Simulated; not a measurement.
# CaWO4: the structure under pressure, part 2 of 3

The task, for CaWO4: follow the structure under pressure.

DFT PBE, scalar-relativistic, plane waves, PAW. The steps go on from the part before.

## (3) Relaxing cell and atoms: 8 GPa

Contents of input.yaml:

```yaml
crystal:
  lattice:
    - [3.5857185272, -5.4255, 0.0]
    - [3.5857185272, 5.4255, 0.0]
    - [-3.5772265054, 0.0, 3.5914080149]
  atoms:
    - { symbol: Ca, position: [0.39, 0.61, 0.75] }
    - { symbol: Ca, position: [0.61, 0.39, 0.25] }
    - { symbol: W, position: [0.8675, 0.1325, 0.75] }
    - { symbol: W, position: [0.1325, 0.8675, 0.25] }
    - { symbol: O, position: [0.2737, 0.2105, 0.3112] }
    - { symbol: O, position: [0.7895, 0.7263, 0.1888] }
    - { symbol: O, position: [0.7263, 0.7895, 0.6888] }
    - { symbol: O, position: [0.2105, 0.2737, 0.8112] }
    - { symbol: O, position: [0.6444, 0.083, 0.3787] }
    - { symbol: O, position: [0.917, 0.3556, 0.1213] }
    - { symbol: O, position: [0.3556, 0.917, 0.6213] }
    - { symbol: O, position: [0.083, 0.6444, 0.8787] }
scf:
  occupations: { method: fixed }
output:
  forces: true
  stress: true
  eigenvalues: true
kpoints:
  mp_grid: { grid: [6, 6, 6] }
hamiltonian:
  xc: pbe
relax:
  f_tol: 0.005
  max_steps: 60
  cell: { stress_tol: 0.03, p_target: 8.0 }
```

Run with:

```console
> dft run input.yaml --threads 8 --pin off --max-ram 16384MiB --backend cpu --events-out ev --progress --plain --runs-dir out
```

The log of the run:

```text
Warning: RAYON_NUM_THREADS=8 ignored (pool sized by the plan → 8); use --threads N
Engine: dft, aarch64-unknown-linux-gnu
Pseudopotentials: kind: paw
Pseudopotential: Ca, paw, valence charge 10, recommended cutoff 420 eV (normal), Ca.paw
Pseudopotential: W, paw, valence charge 14, recommended cutoff 420 eV (normal), W.paw
Pseudopotential: O, paw, valence charge 6, recommended cutoff 420 eV (normal), O.paw
Functional definition: PBE
  parameter kappa = 0.804
  parameter beta = 0.06672455060314922
  exchange = pbe_x(kappa = kappa, mu = beta*pi^2/3)
  correlation = pbe_c(beta = beta)
Crystal: 12 atoms, lattice volume = 139.737 Å³
Basis set: ecut = 420 eV, 2733 PW (Γ), exchange–correlation on 90×90×72 points (8 copies of the dense FFT grid, shifted against one another)
Bands: 60, of which v1, the nominal top of the filled ones, is band 48 counted from 1 (47 counted from 0)
Symmetry: 4 space group operations
Space group: C2/c (ITA 15), of the structure as read, at distance tolerance 5.2e-5 Å
k-points: 68 of 216
Non-local potential: Ca, projectors of the file, l = 0: 3, l = 1: 2, l = 2: 2
Non-local potential: W, projectors of the file, l = 0: 3, l = 1: 2, l = 2: 2, l = 3: 1
Non-local potential: O, projectors of the file, l = 0: 2, l = 1: 2, l = 2: 1
PAW form: soft (Blöchl's): semilocal exchange-correlation on the pseudo side does not see the compensation charge
PAW one-centre angular grid: Ca, 110 points (default); XC on 64 Gauss nodes
PAW one-centre angular grid: W, 590 points (default); XC on 64 Gauss nodes
PAW one-centre angular grid: O, 110 points (default); XC on 64 Gauss nodes
Initial density: superposition of atomic densities (neutral atoms: chi_scale 0, normalization atom), corrected by the library's trained network
Initial wavefunctions: pseudopotential atomic-orbital guess
Functional: x = pbe(κ = 0.804, μ = 0.2195149727645171), c = pbe(β = 0.06672455060314922)
SCF iter   1: F=—  HF=-28952.002347 eV  |F-HF|=—  |Δ(HF+E_count)|=         —  Δρ=3.66e-3  dr2=1.92e-2  ethr=1.77e-3  ⟨swp⟩=5.0  Hψ=14716  notcnv=0  defer=666
preconditioner: auto → Resta (q_TF=auto, 2.563 Å⁻¹)  ε∞=4.6  [insulator: Δε(μ)=3.572 eV  Ē_g=14.351 eV  n_scr=36 (ndim 8)  ℏωp=27.4 eV  f_vac=0.031  ε∞_Penn≈4.6]
SCF iter   2: F=—  HF=-28951.999929 eV  |F-HF|=—  |Δ(HF+E_count)|=   2.42e-3  Δρ=1.99e-3  dr2=2.75e-3  ethr=2.00e-5  ⟨swp⟩=2.0  Hψ=6285  notcnv=0  defer=680
SCF iter   3: F=—  HF=-28952.000059 eV  |F-HF|=—  |Δ(HF+E_count)|=   1.29e-4  Δρ=8.45e-4  dr2=1.03e-3  ethr=2.86e-6  ⟨swp⟩=2.0  Hψ=5399  notcnv=0  defer=680
SCF iter   4: F=—  HF=-28952.000153 eV  |F-HF|=—  |Δ(HF+E_count)|=   9.41e-5  Δρ=1.96e-4  dr2=4.63e-5  ethr=1.07e-6  ⟨swp⟩=2.0  Hψ=5301  notcnv=0  defer=679
SCF iter   5: F=—  HF=-28951.999894 eV  |F-HF|=—  |Δ(HF+E_count)|=   2.59e-4  Δρ=1.30e-4  dr2=2.32e-5  ethr=4.82e-8  ⟨swp⟩=2.0  Hψ=5508  notcnv=0  defer=528
SCF iter   6: F=—  HF=-28951.999893 eV  |F-HF|=—  |Δ(HF+E_count)|=   4.33e-7  Δρ=2.81e-5  dr2=1.19e-6  ethr=2.42e-8  ⟨swp⟩=2.0  Hψ=5435  notcnv=0  defer=528
SCF iter   7: F=—  HF=-28951.999894 eV  |F-HF|=—  |Δ(HF+E_count)|=   7.66e-7  Δρ=8.68e-6  dr2=1.07e-7  ethr=1.24e-9  ⟨swp⟩=2.0  Hψ=5155  notcnv=0  defer=528
SCF iter   8: F=-28951.999894 eV  HF=-28951.999894 eV  |F-HF|=1.07e-8  |Δ(HF+E_count)|=   1.43e-7  Δρ=2.41e-6  dr2=7.53e-9  ethr=1.04e-10  ⟨swp⟩=13.5  Hψ=22570  notcnv=0
SCF 1 converged in 8 iterations: F = -28951.999894 eV  dr2 = 7.53e-9
relax step   1: F+E_penalty+E_count = -28951.99989420 eV  Δ(F+E_penalty+E_count) = +0.000e0 eV  max|allowed force component| = 1.056e1 eV/Å  Δτ_max = 0.0000 Å  P = +25.763 GPa  Ω = 139.737 Å³  (8 SCF iters, dr2 threshold 1.00e-7 eV, accepted)
Crystal: 12 atoms, lattice volume = 150.339 Å³
Basis set: ecut = 420 eV, 2931 PW (Γ), exchange–correlation on 90×90×72 points (8 copies of the dense FFT grid, shifted against one another)
Initial density: handed on by an earlier stage of this run
Initial wavefunctions: those handed on with the density
iter 1 solved again at ethr=1.46e-3 eV; its pass at ethr=3.10e-3 eV (dr2=1.40e0 eV) is discarded
SCF iter   1: F=—  HF=-28954.654251 eV  |F-HF|=—  |Δ(HF+E_count)|=         —  Δρ=3.22e-2  dr2=1.41e0  ethr=1.46e-3  ⟨swp⟩=1.0  Hψ=18923  notcnv=0  defer=540
preconditioner: auto → Resta (q_TF=auto, 2.532 Å⁻¹)  ε∞=4.7  [insulator: Δε(μ)=3.623 eV  Ē_g=13.815 eV  n_scr=36 (ndim 8)  ℏωp=26.4 eV  f_vac=0.055  ε∞_Penn≈4.7]
SCF iter   2: F=—  HF=-28954.398222 eV  |F-HF|=—  |Δ(HF+E_count)|=   2.56e-1  Δρ=1.74e-2  dr2=3.30e-1  ethr=1.46e-3  ⟨swp⟩=2.0  Hψ=5376  notcnv=0  defer=607
SCF iter   3: F=—  HF=-28954.337788 eV  |F-HF|=—  |Δ(HF+E_count)|=   6.04e-2  Δρ=8.11e-3  dr2=1.21e-1  ethr=3.44e-4  ⟨swp⟩=2.2  Hψ=6224  notcnv=0  defer=651
SCF iter   4: F=—  HF=-28954.313980 eV  |F-HF|=—  |Δ(HF+E_count)|=   2.38e-2  Δρ=1.64e-3  dr2=3.70e-3  ethr=1.26e-4  ⟨swp⟩=2.1  Hψ=5307  notcnv=0  defer=676
SCF iter   5: F=—  HF=-28954.315407 eV  |F-HF|=—  |Δ(HF+E_count)|=   1.43e-3  Δρ=5.99e-4  dr2=4.63e-4  ethr=3.85e-6  ⟨swp⟩=2.0  Hψ=5845  notcnv=0  defer=680
SCF iter   6: F=—  HF=-28954.315344 eV  |F-HF|=—  |Δ(HF+E_count)|=   6.30e-5  Δρ=5.19e-4  dr2=4.07e-4  ethr=4.82e-7  ⟨swp⟩=2.0  Hψ=6162  notcnv=0  defer=680
SCF iter   7: F=—  HF=-28954.315305 eV  |F-HF|=—  |Δ(HF+E_count)|=   3.93e-5  Δρ=9.46e-5  dr2=1.38e-5  ethr=4.24e-7  ⟨swp⟩=2.0  Hψ=5107  notcnv=0  defer=675
SCF iter   8: F=-28954.315319 eV  HF=-28954.315318 eV  |F-HF|=1.38e-6  |Δ(HF+E_count)|=   1.30e-5  Δρ=1.98e-5  dr2=6.83e-7  ethr=1.25e-9  ⟨swp⟩=12.8  Hψ=26278  notcnv=0
SCF 2 converged in 8 iterations: F = -28954.315319 eV  dr2 = 6.83e-7
relax step   2: F+E_penalty+E_count = -28954.31531912 eV  Δ(F+E_penalty+E_count) = -2.315e0 eV  max|allowed force component| = 1.017e0 eV/Å  Δτ_max = 0.1831 Å  P = +6.480 GPa  Ω = 150.339 Å³  energy of the carried Pulay correction = -4.361e-2 eV  (8 SCF iters, dr2 threshold 1.20e-6 eV, accepted)
Crystal: 12 atoms, lattice volume = 148.306 Å³
Basis set: ecut = 420 eV, 2905 PW (Γ), exchange–correlation on 90×90×72 points (8 copies of the dense FFT grid, shifted against one another)
iter 1 solved again at ethr=1.70e-4 eV; its pass at ethr=3.10e-3 eV (dr2=1.63e-1 eV) is discarded
SCF iter   1: F=—  HF=-28954.577245 eV  |F-HF|=—  |Δ(HF+E_count)|=         —  Δρ=9.73e-3  dr2=1.64e-1  ethr=1.70e-4  ⟨swp⟩=1.0  Hψ=18889  notcnv=0  defer=546
preconditioner: auto → Resta (q_TF=auto, 2.538 Å⁻¹)  ε∞=4.6  [insulator: Δε(μ)=4.008 eV  Ē_g=13.972 eV  n_scr=36 (ndim 8)  ℏωp=26.6 eV  f_vac=0.035  ε∞_Penn≈4.6]
SCF iter   2: F=—  HF=-28954.551015 eV  |F-HF|=—  |Δ(HF+E_count)|=   2.62e-2  Δρ=5.36e-3  dr2=2.89e-2  ethr=1.70e-4  ⟨swp⟩=2.0  Hψ=5296  notcnv=0  defer=677
SCF iter   3: F=—  HF=-28954.545990 eV  |F-HF|=—  |Δ(HF+E_count)|=   5.03e-3  Δρ=2.56e-3  dr2=1.07e-2  ethr=3.01e-5  ⟨swp⟩=2.0  Hψ=5351  notcnv=0  defer=679
SCF iter   4: F=—  HF=-28954.544040 eV  |F-HF|=—  |Δ(HF+E_count)|=   1.95e-3  Δρ=4.20e-4  dr2=2.00e-4  ethr=1.12e-5  ⟨swp⟩=2.0  Hψ=5743  notcnv=0  defer=680
SCF iter   5: F=—  HF=-28954.543856 eV  |F-HF|=—  |Δ(HF+E_count)|=   1.84e-4  Δρ=1.16e-4  dr2=1.57e-5  ethr=2.08e-7  ⟨swp⟩=2.7  Hψ=6857  notcnv=0  defer=569
SCF iter   6: F=—  HF=-28954.543866 eV  |F-HF|=—  |Δ(HF+E_count)|=   1.06e-5  Δρ=8.37e-5  dr2=1.05e-5  ethr=1.63e-8  ⟨swp⟩=2.0  Hψ=6095  notcnv=0  defer=570
SCF iter   7: F=-28954.543865 eV  HF=-28954.543865 eV  |F-HF|=1.04e-7  |Δ(HF+E_count)|=   1.66e-6  Δρ=2.02e-5  dr2=5.14e-7  ethr=1.25e-9  ⟨swp⟩=11.9  Hψ=25093  notcnv=0
SCF 3 converged in 7 iterations: F = -28954.543865 eV  dr2 = 5.14e-7
relax step   3: F+E_penalty+E_count = -28954.54386493 eV  Δ(F+E_penalty+E_count) = -2.285e-1 eV  max|allowed force component| = 7.861e-1 eV/Å  Δτ_max = 0.0585 Å  P = +6.652 GPa  Ω = 148.306 Å³  energy of the carried Pulay correction = -3.550e-2 eV  (7 SCF iters, dr2 threshold 1.20e-6 eV, accepted)
[... from here on, the SCF cycles and remarks between the steps are left out ...]
relax step   4: F+E_penalty+E_count = -28954.60198727 eV  Δ(F+E_penalty+E_count) = -5.812e-2 eV  max|allowed force component| = 4.405e-1 eV/Å  Δτ_max = 0.0801 Å  P = +10.680 GPa  Ω = 147.073 Å³  energy of the carried Pulay correction = -3.052e-2 eV  (7 SCF iters, dr2 threshold 1.20e-6 eV, accepted)
relax step   5: F+E_penalty+E_count = -28954.63750195 eV  Δ(F+E_penalty+E_count) = -3.551e-2 eV  max|allowed force component| = 1.698e-1 eV/Å  Δτ_max = 0.0128 Å  P = +8.492 GPa  Ω = 147.391 Å³  energy of the carried Pulay correction = -3.181e-2 eV  (5 SCF iters, dr2 threshold 1.20e-6 eV, accepted)
relax step   6: F+E_penalty+E_count = -28954.64576886 eV  Δ(F+E_penalty+E_count) = -8.267e-3 eV  max|allowed force component| = 1.503e-2 eV/Å  Δτ_max = 0.0189 Å  P = +8.035 GPa  Ω = 147.533 Å³  energy of the carried Pulay correction = -3.238e-2 eV  (6 SCF iters, dr2 threshold 1.20e-6 eV, accepted)
relax step   7: F+E_penalty+E_count = -28954.64649423 eV  Δ(F+E_penalty+E_count) = -7.254e-4 eV  max|allowed force component| = 2.963e-3 eV/Å  Δτ_max = 0.0049 Å  P = +7.992 GPa  Ω = 147.541 Å³  energy of the carried Pulay correction = -3.241e-2 eV  (6 SCF iters, dr2 threshold 4.47e-8 eV, accepted)
relax step   8: F+E_penalty+E_count = -28954.69038164 eV  Δ(F+E_penalty+E_count) = -4.389e-2 eV  max|allowed force component| = 2.654e-3 eV/Å  Δτ_max = 0.0000 Å  P = +8.477 GPa  Ω = 147.541 Å³  stress off target by 5.06e-1 GPa  SCF on the basis re-selected at this cell (its energy is not comparable with the rows above)  (8 SCF iters)
relax step   9: F+E_penalty+E_count = -28954.70524856 eV  Δ(F+E_penalty+E_count) = -1.487e-2 eV  max|allowed force component| = 3.274e-3 eV/Å  Δτ_max = 0.0016 Å  P = +8.233 GPa  Ω = 147.850 Å³  energy of the carried Pulay correction = -1.244e-3 eV  (5 SCF iters, dr2 threshold 6.39e-7 eV, accepted)
relax step  10: F+E_penalty+E_count = -28954.72042614 eV  Δ(F+E_penalty+E_count) = -1.518e-2 eV  max|allowed force component| = 1.522e-2 eV/Å  Δτ_max = 0.0057 Å  P = +8.137 GPa  Ω = 148.175 Å³  energy of the carried Pulay correction = -2.566e-3 eV  (5 SCF iters, dr2 threshold 2.58e-7 eV, accepted)
relax step  11: F+E_penalty+E_count = -28954.72178350 eV  Δ(F+E_penalty+E_count) = -1.357e-3 eV  max|allowed force component| = 3.369e-3 eV/Å  Δτ_max = 0.0026 Å  P = +8.006 GPa  Ω = 148.202 Å³  energy of the carried Pulay correction = -2.678e-3 eV  (5 SCF iters, dr2 threshold 6.97e-8 eV, accepted)
iter 1 solved again at ethr=1.93e-8 eV; its pass at ethr=3.10e-3 eV (dr2=1.85e-5 eV) is discarded
SCF iter   1: F=—  HF=-28954.724445 eV  |F-HF|=—  |Δ(HF+E_count)|=         —  Δρ=8.69e-5  dr2=5.34e-7  ethr=1.93e-8  ⟨swp⟩=4.1  Hψ=26794  notcnv=0  defer=680
preconditioner: auto → Resta (q_TF=auto, 2.538 Å⁻¹)  ε∞=4.6  [insulator: Δε(μ)=4.071 eV  Ē_g=14.019 eV  n_scr=36 (ndim 8)  ℏωp=26.6 eV  f_vac=0.035  ε∞_Penn≈4.6]
SCF iter   2: F=—  HF=-28954.724462 eV  |F-HF|=—  |Δ(HF+E_count)|=   1.67e-5  Δρ=4.36e-5  dr2=1.73e-7  ethr=5.56e-10  ⟨swp⟩=2.0  Hψ=5703  notcnv=0  defer=632
SCF iter   3: F=—  HF=-28954.724490 eV  |F-HF|=—  |Δ(HF+E_count)|=   2.84e-5  Δρ=1.39e-5  dr2=4.21e-8  ethr=1.81e-10  ⟨swp⟩=2.0  Hψ=5113  notcnv=0  defer=632
SCF iter   4: F=—  HF=-28954.724493 eV  |F-HF|=—  |Δ(HF+E_count)|=   2.68e-6  Δρ=1.12e-6  dr2=8.90e-10  ethr=4.39e-11  ⟨swp⟩=2.0  Hψ=5204  notcnv=0  defer=632
SCF iter   5: F=—  HF=-28954.724493 eV  |F-HF|=—  |Δ(HF+E_count)|=   5.50e-9  Δρ=3.30e-7  dr2=1.33e-10  ethr=1.00e-12  ⟨swp⟩=2.0  Hψ=5516  notcnv=0  defer=632
SCF iter   6: F=-28954.724493 eV  HF=-28954.724493 eV  |F-HF|=1.46e-11  |Δ(HF+E_count)|=  9.79e-10  Δρ=6.27e-8  dr2=3.73e-12  ethr=1.00e-12  ⟨swp⟩=14.7  Hψ=23492  notcnv=0
SCF 12 converged in 6 iterations: F = -28954.724493 eV  dr2 = 3.73e-12
relax step  12: F+E_penalty+E_count = -28954.72449297 eV  Δ(F+E_penalty+E_count) = -2.709e-3 eV  max|allowed force component| = 3.380e-3 eV/Å  Δτ_max = 0.0000 Å  P = +8.019 GPa  Ω = 148.202 Å³  stress off target by 2.34e-2 GPa  SCF on the basis re-selected at this cell (its energy is not comparable with the rows above)  (6 SCF iters)
basis re-selected at this cell: Δ(F+E_penalty+E_count) = -2.709e-3 eV, ΔP = +0.013 GPa vs the last step (what re-selecting the basis moved, of the pressure what is left beyond the Pulay correction that the steps carried, after the strain that the cell walked since its last selection, with what the two solves' SCF thresholds leave and, on support functions, any second-order correction that the steps lacked; it is no measure of the basis error at this ecutwfc). This SCF's stress stands 2.34e-2 GPa from its target on what of the cell is left free (relax.cell.stress_tol is 3.00e-2 GPa) and its largest allowed force component is 3.38e-3 eV/Å (relax.f_tol is 5.00e-3 eV/Å): within both
SCF converged after 6 iterations
Free energy (F): -28954.724493 eV
Harris-Foulkes:  -28954.724493 eV  (|F-HF|=1.46e-11)
Internal energy: -28954.724493 eV  (E = F + TS)
E sigma→0 (E₀):  -28954.724493 eV
Fermi energy:    8.053491 eV
--- Per-component energies (eV) ---
  E_band       = -725.736426
  E_kinetic    = 2860.386117
  E_local      = -6124.524260  (includes V_loc(G=0)·N_el)
  E_nonlocal   = 510.518986
  E_hartree    = 2132.644530
  E_xc         = -1399.811043
  E_vxc        = -1574.136189  (∫ρ·V_xc dr)
  E_paw        = -20105.652415  (= ΣΔE_a)
  E_vpaw       = -663.289671  (= ΣTr[D̂ρ^β])
  E_aug_tail   = 0.019554  (compensation charges beyond the density's cutoff)
  E_ewald      = -6828.305962
  E_smearing   = -0.000000  (= −TS)
  E_closure    = 0.000000  (closes the sum)
  Σ components = -28954.724493   (vs F -28954.724493, Δ=0.00e0)
--- Forces (eV/Å), atoms counted from 1 ---
  atom   1  Ca     0.00000000    -0.00070971     0.00000000
  atom   2  Ca     0.00000000     0.00070971     0.00000000
  atom   3  W      0.00000000    -0.00337953     0.00000000
  atom   4  W      0.00000000     0.00337953     0.00000000
  atom   5  O      0.00054133    -0.00046562     0.00060070
  atom   6  O     -0.00054133    -0.00046562    -0.00060070
  atom   7  O     -0.00054133     0.00046562    -0.00060070
  atom   8  O      0.00054133     0.00046562     0.00060070
  atom   9  O      0.00036757     0.00064097    -0.00217595
  atom  10  O     -0.00036757     0.00064097     0.00217595
  atom  11  O     -0.00036757    -0.00064097     0.00217595
  atom  12  O      0.00036757    -0.00064097    -0.00217595
  max |Σ_I F_I| component: 4.34e-19 eV/Å
--- Stress (GPa, compression-positive) ---
        8.012864       0.000000      -0.001079
        0.000000       8.020261       0.000000
       -0.001079       0.000000       8.023248
  P = ⅓ Tr σ = 8.0188 GPa (80.188 kbar)
--- Band table (eV; the first three rows and the last of 68) ---
  k-point 0: bands = ["-65.5724", "-65.5713", "-30.0210", "-30.0113", "-30.0112", "-30.0018", "-30.0017", "-29.9838", "-29.1950", "-29.1727", "-10.7260", "-10.4820", "-10.4818", "-10.4791", "-10.4790", "-10.2409", "-9.4679", "-8.1785", "-8.1779", "-7.9512", "-7.9508", "-7.8967", "-7.8630", "-7.8627", "3.2378", "3.5182", "3.6026", "3.6027", "3.7434", "4.0195", "4.3309", "4.7628", "5.0177", "5.0181", "5.1774", "5.4548", "6.0096", "6.0098", "6.4456", "6.7301", "6.7310", "6.8075", "6.8724", "6.8735", "7.4479", "7.6958", "8.0531", "8.0535", "12.1246", "12.5697", "12.7868", "12.8644", "14.3263", "14.3778", "14.3794", "14.6192", "14.6205", "14.7063", "15.3876", "15.7950"]
  k-point 1: bands = ["-65.5723", "-65.5714", "-30.0209", "-30.0125", "-30.0108", "-30.0031", "-30.0000", "-29.9845", "-29.1927", "-29.1740", "-10.7276", "-10.5687", "-10.5233", "-10.4923", "-10.4482", "-10.2321", "-9.1939", "-8.2987", "-8.0869", "-8.0760", "-8.0177", "-7.9335", "-7.8422", "-7.8167", "3.2835", "3.3382", "3.6203", "3.8197", "3.9946", "4.1926", "4.4052", "4.7316", "4.7610", "4.8875", "5.1035", "5.5145", "5.8888", "6.1046", "6.3175", "6.5962", "6.8169", "6.8314", "6.9866", "6.9927", "7.5322", "7.6078", "7.7888", "7.9486", "12.2003", "12.6268", "12.7443", "12.8906", "14.0848", "14.2232", "14.5509", "14.6313", "14.8937", "14.9473", "15.6032", "15.9335"]
  k-point 2: bands = ["-65.5721", "-65.5716", "-30.0203", "-30.0154", "-30.0092", "-30.0054", "-29.9957", "-29.9868", "-29.1881", "-29.1781", "-10.7110", "-10.5996", "-10.5988", "-10.4979", "-10.3727", "-10.2399", "-8.7530", "-8.5743", "-8.3471", "-8.0816", "-8.0647", "-7.9471", "-7.7850", "-7.7339", "3.3414", "3.5422", "3.6173", "3.9737", "4.0468", "4.2636", "4.5780", "4.7138", "4.7983", "4.8340", "5.0727", "5.4292", "6.0105", "6.1891", "6.2259", "6.4261", "6.7532", "6.9119", "6.9327", "7.1187", "7.2347", "7.4439", "7.6860", "7.7637", "12.2681", "12.4727", "12.7463", "12.8933", "13.8410", "14.1663", "14.5350", "14.8524", "15.0262", "15.3148", "15.8703", "16.1210"]
  k-point 67: bands = ["-65.5719", "-65.5719", "-30.0184", "-30.0184", "-30.0071", "-30.0071", "-29.9908", "-29.9908", "-29.1833", "-29.1833", "-10.6658", "-10.6658", "-10.5244", "-10.5244", "-10.2919", "-10.2919", "-8.7129", "-8.7129", "-8.2420", "-8.2420", "-8.0142", "-8.0142", "-7.7163", "-7.7163", "3.4427", "3.4427", "3.8056", "3.8056", "4.2349", "4.2349", "4.6695", "4.6695", "4.9614", "4.9614", "5.2736", "5.2736", "5.9650", "5.9650", "6.3566", "6.3566", "6.7998", "6.7998", "6.9126", "6.9126", "7.4132", "7.4132", "7.6099", "7.6099", "12.2893", "12.2893", "12.8203", "12.8203", "14.1116", "14.1116", "14.5570", "14.5570", "15.0812", "15.0812", "16.0632", "16.0632"]
--- Relaxed structure (10 steps of the walk, 10 accepted, 2 SCFs on fresh bases) ---
  F+E_penalty+E_count = -28954.72449297 eV   max|allowed force component| = 3.380e-3 eV/Å   (the final SCF, on the basis selected at the relaxed cell)
  cell:  # Å, volume = 148.2020 Å³
    - [3.654462874665325, -5.548050773853281, -0.004453456455840799]
    - [3.654462874665325, 5.548050773853281, -0.004453456455840799]
    - [-3.650268569095786, 0.0, 3.659219244212816]
  atoms:
    - { symbol: Ca, position: [0.37500146242583726, 0.6249985375741625, 0.7499999999999998] }
    - { symbol: Ca, position: [0.6249985375741626, 0.3750014624258374, 0.24999999999999997] }
    - { symbol: W, position: [0.8749736065610976, 0.12502639343890215, 0.7499999999999998] }
    - { symbol: W, position: [0.12502639343890232, 0.8749736065610977, 0.24999999999999997] }
    - { symbol: O, position: [0.27917749293286886, 0.20562056204003723, 0.33115276487734324] }
    - { symbol: O, position: [0.7943794379599628, 0.7208225070671309, 0.16884723512265665] }
    - { symbol: O, position: [0.720822507067131, 0.7943794379599627, 0.6688472351226565] }
    - { symbol: O, position: [0.20562056204003723, 0.27917749293286886, 0.8311527648773434] }
    - { symbol: O, position: [0.6254859194074759, 0.05196149579401668, 0.3463178733864556] }
    - { symbol: O, position: [0.9480385042059835, 0.3745140805925242, 0.1536821266135444] }
    - { symbol: O, position: [0.374514080592524, 0.9480385042059831, 0.6536821266135441] }
    - { symbol: O, position: [0.0519614957940166, 0.6254859194074758, 0.8463178733864556] }
```

It took 52 s on 8 threads of Arm Neoverse V2, shared host; peak memory 0.99 GiB.

Relaxation path:

| step | E - E(step 1) (eV/cell) | largest force component (eV/Å) | pressure (GPa) | volume (Å³) |
| --- | --- | --- | --- | --- |
| 1 | 0.0000 | 10.5648 | 25.76 | 139.74 |
| 2 | -2.3154 | 1.0172 | 6.48 | 150.34 |
| 3 | -2.5440 | 0.7861 | 6.65 | 148.31 |
| 4 | -2.6021 | 0.4405 | 10.68 | 147.07 |
| 5 | -2.6376 | 0.1698 | 8.49 | 147.39 |
| 6 | -2.6459 | 0.0150 | 8.03 | 147.53 |
| 7 | -2.6466 | 0.0030 | 7.99 | 147.54 |
| 8 | -2.6905 | 0.0027 | 8.48 | 147.54 |
| 9 | -2.7054 | 0.0033 | 8.23 | 147.85 |
| 10 | -2.7205 | 0.0152 | 8.14 | 148.17 |
| 11 | -2.7219 | 0.0034 | 8.01 | 148.20 |
| 12 | -2.7246 | 0.0034 | 8.02 | 148.20 |

Step 1 is the start. Steps 8, 12 each repeat the geometry before them on a plane-wave basis chosen anew, so the energy can jump there without any move.

Lengths and angles in the start's conventional setting:

«Before» is this run's own start.

|  | before | after | change |
| --- | --- | --- | --- |
| a (Å) | 7.171 | 7.309 | +1.9 % |
| b (Å) | 10.851 | 11.096 | +2.3 % |
| c (Å) | 5.069 | 5.169 | +2.0 % |
| β (°) | 134.89 | 135.00 | +0.1 % |
| volume (Å³/atom) | 11.64 | 12.35 | +6.1 % |
| shortest distance (Å) | 1.670 | 1.795 | +7.5 % |
| space group (0.01 Å) | C2/c | I4_1/a | changed |

(Continued in part 3 of 3.)
